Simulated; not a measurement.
# GeHO (quartet): PBE, revPBE, r2SCAN, PBE0, B3LYP over a scan of the distance Ge1–O2, cc-pVTZ

How well do these functionals follow the top wave-function level for GeHO (quartet) over a scan of the distance Ge1–O2?

The runs use an electronic-structure code, Gaussian basis; cc-pVTZ, all electrons in the functionals.

Plan: PBE, revPBE, r2SCAN, PBE0, B3LYP, at 1.628 Å; 1.855 Å; 2.014 Å; 2.511 Å; 3.397 Å; 5.004 Å.

4 further runs of the same task are left out: 4 for a known fault of the program.

**1. The geometry**

The geometry derives from a PBE0/def2-TZVP stationary point (not a proven minimum). One bond is set to the value named and the two fragments are kept rigid. No spin-orbit coupling is included. The filled d shell of Ge may be among the frozen orbitals whatever the setting's name suggests; the logs give the count.

3 atoms, charge 0, spin multiplicity 4.

Atoms are counted from 1 here; the program's logs count them from 0.

Bond lengths: Ge1–O2 1.855 Å, Ge1–H3 1.563 Å. Angles: O2–Ge1–H3 114.5°.

Geometry (Å):

```xyz
3
GeHO
Ge    0.00000   -0.03754    0.32199
O     0.00000    0.08618   -1.52896
H     0.00000    1.33754    1.06426
```

No dispersion term is added. B3LYP takes the VWN-RPA correlation.

The geometry shown and the zero of energy belong to the point 1.855 Å. The yardstick, UCCSDT(Q), and other wave-function levels (R restricted, U unrestricted, valence and pair active spaces) come from earlier runs.

**2. PBE, 1.628 Å**

The input, in.yaml:

```yaml
crystal:
  periodic: [false, false, false]
  atoms:
    - {symbol: Ge, position_ang: [0.000000, -0.034837, 0.281557]}
    - {symbol: O, position_ang: [0.000000, 0.073734, -1.342818]}
    - {symbol: H, position_ang: [0.000000, 1.340245, 1.023821]}
basis:
  gaussian: {orbitals: cc-pVTZ}
magnetization: {spin_polarized: true, initial_magnetization: 3}
hamiltonian: {xc: {name: PBE}}
output: {orbitals: {seedname: orbitals}}
```

The run is started by

```
> dft run in.yaml --threads 1 --pin off --events-out ev --progress --plain --max-ram 5632MiB --backend cpu
```

Standard output, shortened:

```text
Functional definition: PBE
  name "PBE"
  cite "Perdew, Burke & Ernzerhof, Phys. Rev. Lett. 77, 3865 (1996) doi:10.1103/PhysRevLett.77.3865"
  parent pbe
[...]
584 factors; their error is unknown
[...]
mean field -58567.10137361 eV, -2152.3012772729 hartree, gradient 7.8e-6 eV, S^2 3.753621; 5 other end points of the search recorded, 0 dependent functions left out
reference -58567.10140736 eV, -2152.3012785135 hartree; 22, 19 occupied and 65, 68 virtual orbitals, 584 factors
Total energy: -58567.10140736 eV, -2152.3012785135 hartree
```

Wall time 6 s (1 thread of AMD EPYC 7R13, shared host).

From the report: ⟨S²⟩ of the determinant 3.754 (pure quartet: 3.75).

**3. PBE, 1.855 Å**

The input, in.yaml:

```yaml
crystal:
  periodic: [false, false, false]
  atoms:
    - {symbol: Ge, position_ang: [0.000000, -0.037540, 0.321995]}
    - {symbol: O, position_ang: [0.000000, 0.086176, -1.528961]}
    - {symbol: H, position_ang: [0.000000, 1.337542, 1.064259]}
basis:
  gaussian: {orbitals: cc-pVTZ}
magnetization: {spin_polarized: true, initial_magnetization: 3}
hamiltonian: {xc: {name: PBE}}
output: {orbitals: {seedname: orbitals}}
```

Same command.

Standard output, shortened:

```text
Functional definition: PBE
  name "PBE"
  cite "Perdew, Burke & Ernzerhof, Phys. Rev. Lett. 77, 3865 (1996) doi:10.1103/PhysRevLett.77.3865"
  parent pbe
[...]
584 factors; their error is unknown
[...]
mean field -58567.91802979 eV, -2152.3312888341 hartree, gradient 5.3e-6 eV, S^2 3.754324; 4 other end points of the search recorded, 0 dependent functions left out
reference -58567.91806243 eV, -2152.3312900338 hartree; 22, 19 occupied and 65, 68 virtual orbitals, 584 factors
Total energy: -58567.91806243 eV, -2152.3312900338 hartree
```

Run time: 5.5 s. Hardware: 1 thread of AMD EPYC 7R13, shared host.

From the report: ⟨S²⟩ of the determinant 3.754 (pure quartet: 3.75).

**4. PBE, 2.014 Å**

The input, in.yaml:

```yaml
crystal:
  periodic: [false, false, false]
  atoms:
    - {symbol: Ge, position_ang: [0.000000, -0.039432, 0.350294]}
    - {symbol: O, position_ang: [0.000000, 0.094882, -1.659223]}
    - {symbol: H, position_ang: [0.000000, 1.335650, 1.092558]}
basis:
  gaussian: {orbitals: cc-pVTZ}
magnetization: {spin_polarized: true, initial_magnetization: 3}
hamiltonian: {xc: {name: PBE}}
output: {orbitals: {seedname: orbitals}}
```

Launched as before.

Standard output, shortened:

```text
Functional definition: PBE
  name "PBE"
  cite "Perdew, Burke & Ernzerhof, Phys. Rev. Lett. 77, 3865 (1996) doi:10.1103/PhysRevLett.77.3865"
  parent pbe
[...]
584 factors; their error is unknown
[...]
mean field -58567.82612066 eV, -2152.3279112358 hartree, gradient 3.6e-7 eV, S^2 3.755230; 4 other end points of the search recorded, 0 dependent functions left out
reference -58567.82615296 eV, -2152.3279124229 hartree; 22, 19 occupied and 65, 68 virtual orbitals, 584 factors
Total energy: -58567.82615296 eV, -2152.3279124229 hartree
```

It took 5 s on 1 thread of AMD EPYC 7R13, shared host.

From the report: ⟨S²⟩ of the determinant 3.755 (pure quartet: 3.75).

From 1.855 Å: +8.9 kJ/mol.

**5. PBE, 2.511 Å**

The input, in.yaml:

```yaml
crystal:
  periodic: [false, false, false]
  atoms:
    - {symbol: Ge, position_ang: [0.000000, -0.045347, 0.438796]}
    - {symbol: O, position_ang: [0.000000, 0.122112, -2.066614]}
    - {symbol: H, position_ang: [0.000000, 1.329735, 1.181060]}
basis:
  gaussian: {orbitals: cc-pVTZ}
magnetization: {spin_polarized: true, initial_magnetization: 3}
hamiltonian: {xc: {name: PBE}}
output: {orbitals: {seedname: orbitals}}
```

Launched as before.

Standard output, shortened:

```text
Functional definition: PBE
  name "PBE"
  cite "Perdew, Burke & Ernzerhof, Phys. Rev. Lett. 77, 3865 (1996) doi:10.1103/PhysRevLett.77.3865"
  parent pbe
[...]
584 factors; their error is unknown
[...]
mean field -58566.82658072 eV, -2152.2911788205 hartree, gradient 7.3e-6 eV, S^2 3.762749; 15 other end points of the search recorded, 0 dependent functions left out
reference -58566.82661186 eV, -2152.2911799649 hartree; 22, 19 occupied and 65, 68 virtual orbitals, 584 factors
Total energy: -58566.82661186 eV, -2152.2911799649 hartree
```

Run time: 10 s. Hardware: 1 thread of AMD EPYC 7R13, shared host.

From the report: ⟨S²⟩ of the determinant 3.763 (pure quartet: 3.75).

From 1.855 Å: +105.3 kJ/mol.

**6. PBE, 3.397 Å**

The input, in.yaml:

```yaml
crystal:
  periodic: [false, false, false]
  atoms:
    - {symbol: Ge, position_ang: [0.000000, -0.055892, 0.596569]}
    - {symbol: O, position_ang: [0.000000, 0.170654, -2.792869]}
    - {symbol: H, position_ang: [0.000000, 1.319190, 1.338833]}
basis:
  gaussian: {orbitals: cc-pVTZ}
magnetization: {spin_polarized: true, initial_magnetization: 3}
hamiltonian: {xc: {name: PBE}}
output: {orbitals: {seedname: orbitals}}
```

Launched as before.

Standard output, shortened:

```text
Functional definition: PBE
  name "PBE"
  cite "Perdew, Burke & Ernzerhof, Phys. Rev. Lett. 77, 3865 (1996) doi:10.1103/PhysRevLett.77.3865"
  parent pbe
[...]
584 factors; their error is unknown
[...]
mean field -58565.95969506 eV, -2152.2593213601 hartree, gradient 8.4e-6 eV, S^2 3.758500; 9 other end points of the search recorded, 0 dependent functions left out
reference -58565.95972619 eV, -2152.2593225043 hartree; 22, 19 occupied and 65, 68 virtual orbitals, 584 factors
Total energy: -58565.95972619 eV, -2152.2593225043 hartree
```

Wall time 14 s (1 thread of AMD EPYC 7R13, shared host).

From the report: ⟨S²⟩ of the determinant 3.759 (pure quartet: 3.75).

From 1.855 Å: +189.0 kJ/mol.

**7. PBE, 5.004 Å**

The input, in.yaml:

```yaml
crystal:
  periodic: [false, false, false]
  atoms:
    - {symbol: Ge, position_ang: [0.000000, -0.569600, 1.416865]}
    - {symbol: O, position_ang: [0.000000, -0.235882, -3.575995]}
    - {symbol: H, position_ang: [0.000000, 0.805482, 2.159129]}
basis:
  gaussian: {orbitals: cc-pVTZ}
magnetization: {spin_polarized: true, initial_magnetization: 3}
hamiltonian: {xc: {name: PBE}}
output: {orbitals: {seedname: orbitals}}
```

The command is unchanged.

Standard output, shortened:

```text
Functional definition: PBE
  name "PBE"
  cite "Perdew, Burke & Ernzerhof, Phys. Rev. Lett. 77, 3865 (1996) doi:10.1103/PhysRevLett.77.3865"
  parent pbe
[...]
584 factors; their error is unknown
[...]
mean field -58565.75994977 eV, -2152.2519808562 hartree, gradient 6.4e-6 eV, S^2 3.755243; 15 other end points of the search recorded, 0 dependent functions left out
reference -58565.75998508 eV, -2152.2519821539 hartree; 22, 19 occupied and 65, 68 virtual orbitals, 584 factors
Total energy: -58565.75998508 eV, -2152.2519821539 hartree
```

Run time: 40 s. Hardware: 1 thread of AMD EPYC 7R13, shared host.

From the report: ⟨S²⟩ of the determinant 3.755 (pure quartet: 3.75).

From 1.855 Å: +208.2 kJ/mol.

**8. revPBE, 1.628 Å**

The input, in.yaml:

```yaml
crystal:
  periodic: [false, false, false]
  atoms:
    - {symbol: Ge, position_ang: [0.000000, -0.034837, 0.281557]}
    - {symbol: O, position_ang: [0.000000, 0.073734, -1.342818]}
    - {symbol: H, position_ang: [0.000000, 1.340245, 1.023821]}
basis:
  gaussian: {orbitals: cc-pVTZ}
magnetization: {spin_polarized: true, initial_magnetization: 3}
hamiltonian: {xc: {name: revPBE}}
```

Launched as before.

Standard output, shortened:

```text
Functional definition: revPBE
  name "revPBE"
  cite "Zhang & Yang, Phys. Rev. Lett. 80, 890 (1998) doi:10.1103/PhysRevLett.80.890"
  cite "Perdew, Burke & Ernzerhof, Phys. Rev. Lett. 77, 3865 (1996) doi:10.1103/PhysRevLett.77.3865"
[...]
584 factors; their error is unknown
[...]
mean field -58572.90985558 eV, -2152.5147350484 hartree, gradient 8.0e-6 eV, S^2 3.753899; 7 other end points of the search recorded, 0 dependent functions left out
reference -58572.90989755 eV, -2152.5147365908 hartree; 22, 19 occupied and 65, 68 virtual orbitals, 584 factors
Total energy: -58572.90989755 eV, -2152.5147365908 hartree
```

Run time: 6.5 s. Hardware: 1 thread of AMD EPYC 7R13, shared host.

From the report: ⟨S²⟩ of the determinant 3.754 (pure quartet: 3.75).

**9. revPBE, 1.855 Å**

The input, in.yaml:

```yaml
crystal:
  periodic: [false, false, false]
  atoms:
    - {symbol: Ge, position_ang: [0.000000, -0.037540, 0.321995]}
    - {symbol: O, position_ang: [0.000000, 0.086176, -1.528961]}
    - {symbol: H, position_ang: [0.000000, 1.337542, 1.064259]}
basis:
  gaussian: {orbitals: cc-pVTZ}
magnetization: {spin_polarized: true, initial_magnetization: 3}
hamiltonian: {xc: {name: revPBE}}
```

The command is unchanged.

Standard output, shortened:

```text
Functional definition: revPBE
  name "revPBE"
  cite "Zhang & Yang, Phys. Rev. Lett. 80, 890 (1998) doi:10.1103/PhysRevLett.80.890"
  cite "Perdew, Burke & Ernzerhof, Phys. Rev. Lett. 77, 3865 (1996) doi:10.1103/PhysRevLett.77.3865"
[...]
584 factors; their error is unknown
[...]
mean field -58573.77294950 eV, -2152.5464531648 hartree, gradient 5.2e-6 eV, S^2 3.754789; 4 other end points of the search recorded, 0 dependent functions left out
reference -58573.77299012 eV, -2152.5464546575 hartree; 22, 19 occupied and 65, 68 virtual orbitals, 584 factors
Total energy: -58573.77299012 eV, -2152.5464546575 hartree
```

It took 5.5 s on 1 thread of AMD EPYC 7R13, shared host.

From the report: ⟨S²⟩ of the determinant 3.755 (pure quartet: 3.75).

**10. revPBE, 2.014 Å**

The input, in.yaml:

```yaml
crystal:
  periodic: [false, false, false]
  atoms:
    - {symbol: Ge, position_ang: [0.000000, -0.039432, 0.350294]}
    - {symbol: O, position_ang: [0.000000, 0.094882, -1.659223]}
    - {symbol: H, position_ang: [0.000000, 1.335650, 1.092558]}
basis:
  gaussian: {orbitals: cc-pVTZ}
magnetization: {spin_polarized: true, initial_magnetization: 3}
hamiltonian: {xc: {name: revPBE}}
```

Same command.

Standard output, shortened:

```text
Functional definition: revPBE
  name "revPBE"
  cite "Zhang & Yang, Phys. Rev. Lett. 80, 890 (1998) doi:10.1103/PhysRevLett.80.890"
  cite "Perdew, Burke & Ernzerhof, Phys. Rev. Lett. 77, 3865 (1996) doi:10.1103/PhysRevLett.77.3865"
[...]
584 factors; their error is unknown
[...]
mean field -58573.70305442 eV, -2152.5438845682 hartree, gradient 3.0e-6 eV, S^2 3.755796; 4 other end points of the search recorded, 0 dependent functions left out
reference -58573.70309463 eV, -2152.5438860455 hartree; 22, 19 occupied and 65, 68 virtual orbitals, 584 factors
Total energy: -58573.70309463 eV, -2152.5438860455 hartree
```

Wall time 5.5 s (1 thread of AMD EPYC 7R13, shared host).

From the report: ⟨S²⟩ of the determinant 3.756 (pure quartet: 3.75).

From 1.855 Å: +6.7 kJ/mol.

**11. revPBE, 2.511 Å**

The input, in.yaml:

```yaml
crystal:
  periodic: [false, false, false]
  atoms:
    - {symbol: Ge, position_ang: [0.000000, -0.045347, 0.438796]}
    - {symbol: O, position_ang: [0.000000, 0.122112, -2.066614]}
    - {symbol: H, position_ang: [0.000000, 1.329735, 1.181060]}
basis:
  gaussian: {orbitals: cc-pVTZ}
magnetization: {spin_polarized: true, initial_magnetization: 3}
hamiltonian: {xc: {name: revPBE}}
```

The command is unchanged.

Standard output, shortened:

```text
Functional definition: revPBE
  name "revPBE"
  cite "Zhang & Yang, Phys. Rev. Lett. 80, 890 (1998) doi:10.1103/PhysRevLett.80.890"
  cite "Perdew, Burke & Ernzerhof, Phys. Rev. Lett. 77, 3865 (1996) doi:10.1103/PhysRevLett.77.3865"
[...]
584 factors; their error is unknown
[...]
mean field -58572.75938469 eV, -2152.5092053450 hartree, gradient 8.3e-7 eV, S^2 3.764591; 15 other end points of the search recorded, 0 dependent functions left out
reference -58572.75942347 eV, -2152.5092067703 hartree; 22, 19 occupied and 65, 68 virtual orbitals, 584 factors
Total energy: -58572.75942347 eV, -2152.5092067703 hartree
```

Wall time 9.5 s (1 thread of AMD EPYC 7R13, shared host).

From the report: ⟨S²⟩ of the determinant 3.765 (pure quartet: 3.75).

From 1.855 Å: +97.8 kJ/mol.

**12. revPBE, 3.397 Å**

The input, in.yaml:

```yaml
crystal:
  periodic: [false, false, false]
  atoms:
    - {symbol: Ge, position_ang: [0.000000, -0.055892, 0.596569]}
    - {symbol: O, position_ang: [0.000000, 0.170654, -2.792869]}
    - {symbol: H, position_ang: [0.000000, 1.319190, 1.338833]}
basis:
  gaussian: {orbitals: cc-pVTZ}
magnetization: {spin_polarized: true, initial_magnetization: 3}
hamiltonian: {xc: {name: revPBE}}
```

Same command.

Standard output, shortened:

```text
Functional definition: revPBE
  name "revPBE"
  cite "Zhang & Yang, Phys. Rev. Lett. 80, 890 (1998) doi:10.1103/PhysRevLett.80.890"
  cite "Perdew, Burke & Ernzerhof, Phys. Rev. Lett. 77, 3865 (1996) doi:10.1103/PhysRevLett.77.3865"
[...]
584 factors; their error is unknown
[...]
mean field -58571.98207631 eV, -2152.4806397888 hartree, gradient 4.6e-6 eV, S^2 3.759333; 8 other end points of the search recorded, 0 dependent functions left out
reference -58571.98211513 eV, -2152.4806412155 hartree; 22, 19 occupied and 65, 68 virtual orbitals, 584 factors
Total energy: -58571.98211513 eV, -2152.4806412155 hartree
```

Wall time 14 s (1 thread of AMD EPYC 7R13, shared host).

From the report: ⟨S²⟩ of the determinant 3.759 (pure quartet: 3.75).

From 1.855 Å: +172.8 kJ/mol.

**13. revPBE, 5.004 Å**

The input, in.yaml:

```yaml
crystal:
  periodic: [false, false, false]
  atoms:
    - {symbol: Ge, position_ang: [0.000000, -0.569600, 1.416865]}
    - {symbol: O, position_ang: [0.000000, -0.235882, -3.575995]}
    - {symbol: H, position_ang: [0.000000, 0.805482, 2.159129]}
basis:
  gaussian: {orbitals: cc-pVTZ}
magnetization: {spin_polarized: true, initial_magnetization: 3}
hamiltonian: {xc: {name: revPBE}}
```

The command is unchanged.

Standard output, shortened:

```text
Functional definition: revPBE
  name "revPBE"
  cite "Zhang & Yang, Phys. Rev. Lett. 80, 890 (1998) doi:10.1103/PhysRevLett.80.890"
  cite "Perdew, Burke & Ernzerhof, Phys. Rev. Lett. 77, 3865 (1996) doi:10.1103/PhysRevLett.77.3865"
[...]
584 factors; their error is unknown
[...]
mean field -58571.82738707 eV, -2152.4749550643 hartree, gradient 3.9e-6 eV, S^2 3.756010; 14 other end points of the search recorded, 0 dependent functions left out
reference -58571.82743108 eV, -2152.4749566815 hartree; 22, 19 occupied and 65, 68 virtual orbitals, 584 factors
Total energy: -58571.82743108 eV, -2152.4749566815 hartree
```

Wall time 35 s (1 thread of AMD EPYC 7R13, shared host).

From the report: ⟨S²⟩ of the determinant 3.756 (pure quartet: 3.75).

From 1.855 Å: +187.7 kJ/mol.

**14. r2SCAN, 1.628 Å**

The input, in.yaml:

```yaml
crystal:
  periodic: [false, false, false]
  atoms:
    - {symbol: Ge, position_ang: [0.000000, -0.034837, 0.281557]}
    - {symbol: O, position_ang: [0.000000, 0.073734, -1.342818]}
    - {symbol: H, position_ang: [0.000000, 1.340245, 1.023821]}
basis:
  gaussian: {orbitals: cc-pVTZ}
magnetization: {spin_polarized: true, initial_magnetization: 3}
hamiltonian: {xc: {name: r2SCAN}}
output: {forces: true}
```

The command is unchanged.

Standard output:

```text
Functional definition: r2SCAN
  name "r2SCAN"
  cite "Furness, Kaplan, Ning, Perdew & Sun, J. Phys. Chem. Lett. 11, 8208 (2020) doi:10.1021/acs.jpclett.0c02405"
  cite "Furness, Kaplan, Ning, Perdew & Sun, J. Phys. Chem. Lett. 11, 9248 (2020) doi:10.1021/acs.jpclett.0c03077"
  parent r2scan
  parameter k0 = 0.174
  parameter k1 = 0.065
  parameter a1 = 4.9479
  exchange = r2scan_x(k0 = k0, k1 = k1, a1 = a1)
  correlation = r2scan_c
584 factors; their error is unknown
mean field evaluation 1: about -58574.4853 eV, gradient 2.6e1 eV
mean field evaluation 2: about -58560.5507 eV, gradient 6.2e1 eV
mean field evaluation 4: about -58576.7635 eV, gradient 3.3e0 eV
mean field evaluation 8: about -58576.8311 eV, gradient 1.0e-1 eV
mean field evaluation 16: about -58576.8261 eV, gradient 3.2e-4 eV
mean field evaluation 32: about -58576.7987 eV, gradient 1.9e-6 eV
mean field -58576.82609356 eV, -2152.6586541397 hartree, gradient 8.1e-6 eV, S^2 3.757827; 4 other end points of the search recorded, 0 dependent functions left out
the calculation of the forces begins
reference -58576.82610586 eV, -2152.6586545915 hartree; 22, 19 occupied and 65, 68 virtual orbitals, 584 factors
Total energy: -58576.82610586 eV, -2152.6586545915 hartree
Atom 0 at     0.000000    -0.034837     0.281557 Å, force    -0.000000    -0.627933     7.280048 eV/Å
Atom 1 at     0.000000     0.073734    -1.342818 Å, force     0.000000     0.669104    -7.021833 eV/Å
Atom 2 at     0.000000     1.340245     1.023821 Å, force     0.000000    -0.041171    -0.258216 eV/Å
Dipole moment:     0.000000    -0.040781     0.159391 e Å
```

Run time: 18 s. Hardware: 1 thread of AMD EPYC 7R13, shared host.

From the report: ⟨S²⟩ of the determinant 3.758 (pure quartet: 3.75).

(Part 1 of 3 ends here.)
